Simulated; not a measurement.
**La (Im-3m): test of the smearing width from a Python script**

How much does the smearing width move the energy of La (Im-3m)? The task is a test of the smearing width, for La (Im-3m).

All numbers are computed with the Python package of the program. Level of theory: DFT r2SCAN, plane waves, norm-conserving potentials.

**1. Starting point**

Symmetry: Im-3m, No. 229, cubic system. The conventional cell has a = 4.248 Å, b = 4.248 Å, c = 4.248 Å, α = 90.00°, β = 90.00°, γ = 90.00°. Around La (site symmetry m-3m) lie 8 La at 3.68 Å.

The script holds or builds the structure itself.

**2. Script**

la.py reads:

```python
"""How the energy of La depends on the smearing."""

import warnings

import dft as az
import matplotlib.pyplot as plt

warnings.simplefilter("ignore", az.DeckWarning)

cell = (
    az.Lattice.from_parameters(3.678583, 3.678583, 3.678583, alpha=109.47122, beta=109.47122, gamma=109.47122)
    .atom("La", (0.0, 0.0, 0.0))
)

job = (
    cell.calculation()
    .mixing("broyden", ndim=6, beta=0.2)
    .scf(max_iterations=200)
    .kpoints(10, 10, 10)
    .pseudopotentials("nc")
    .functional("r2scan")
)

rows = []
for value in [0.3, 0.2, 0.1, 0.05]:
    report = job.occupations("gaussian", width=value).run(threads=1, pin="off").report
    rows.append((value, report["free_energy_ev"] / len(report["lattice"]["sites"]), report["n_iterations"], report["n_kpoints"]))

print("  width (eV)   F/atom (eV)    iterations      k-points")
for row in rows:
    print(f"{str(row[0]):>12s}  {row[1]:12.5f}  {row[2]:12d}  {row[3]:12d}")

# differences from the last row
for row in rows[:-1]:
    shift = 1000 * (row[1] - rows[-1][1])
    print(f"{row[0]}: {shift:+.2f} meV/atom" + ("  (within 1 meV)" if abs(shift) < 1 else ""))
plt.figure(figsize=(4.5, 3))
plt.plot([str(row[0]) for row in rows], [1000 * (row[1] - rows[-1][1]) for row in rows], "o-")
plt.xlabel("width (eV)")
plt.ylabel("F - F(last) (meV/atom)")
plt.tight_layout()
plt.savefig("smear.png", dpi=100)
```

**3. The calls as engine input**

The package turns the script's settings into the engine's input (first run):

```yaml
crystal:
  lattice:
    a: 3.678583
    b: 3.678583
    c: 3.678583
    alpha: 109.47122
    beta: 109.47122
    gamma: 109.47122
  atoms:
    - { symbol: La, position: [0.0, 0.0, 0.0] }
kpoints:
  mp_grid:
    grid: [10, 10, 10]
hamiltonian:
  xc: r2scan
  pseudopotentials:
    kind: nc
scf:
  max_iter: 200
  mixing:
    algorithm: broyden
    beta: 0.2
    ndim: 6
  occupations:
    method: gaussian
    width: 0.3
```

**4. Running it**

Launch:

```sh
$ python la.py
```

Standard output:

```text
  width (eV)   F/atom (eV)    iterations      k-points
         0.3   -1428.24086            12            47
         0.2   -1428.20760            11            47
         0.1   -1428.18175            11            47
        0.05   -1428.17370            11            47
0.3: -67.17 meV/atom
0.2: -33.90 meV/atom
0.1: -8.06 meV/atom
```

It took 29 s on 1 thread of Arm Neoverse V2, shared host; peak memory 0.47 GiB.

**5. What changed from run to run**

The engine's inputs for the other runs:

Run 2, against run 1:

```diff
@@ -26 +26 @@
-    width: 0.3
+    width: 0.2
```

Run 3, against run 1:

```diff
@@ -26 +26 @@
-    width: 0.3
+    width: 0.1
```

Run 4, against run 1:

```diff
@@ -26 +26 @@
-    width: 0.3
+    width: 0.05
```

**6. Run by run**

One row for each of the 4 runs:

| run | width (eV) | energy from run 4 (meV/atom) | the same at zero width (meV/atom) | SCF cycles | CPU time (s) |
| --- | --- | --- | --- | --- | --- |
| 1 | 0.3 | -67.17 | -15.61 | 12 | 7.1 |
| 2 | 0.2 | -33.90 | -6.68 | 11 | 6.9 |
| 3 | 0.1 | -8.06 | -0.71 | 11 | 6.9 |
| 4 | 0.05 | 0.00 | 0.00 | 11 | 6.8 |

Energies are free energies F = E - TS of the smeared occupations. 

**7. Summary of results**

| quantity | value |
| --- | --- |
| runs compared | 4 |
| last run but one, from the last | -8.06 meV/atom |
| within 5 meV/atom of the last run from | no earlier run |

Going from 0.05 to 0.3 eV changes F by -67.2 meV an atom. With this scheme F falls roughly as the square of the width; the report's estimate for zero width (energy_sigma0_ev) moves by only -15.6 meV. Reading the output:
- Such functionals run on norm-conserving files made under PBE, which can move pressures by some GPa.
- The free energy holds a sizeable smearing term, which stands for no physical temperature.
- The narrowest width needs the finest mesh, so the last row is no converged reference.
- This isn't the structure that La takes at ambient conditions.
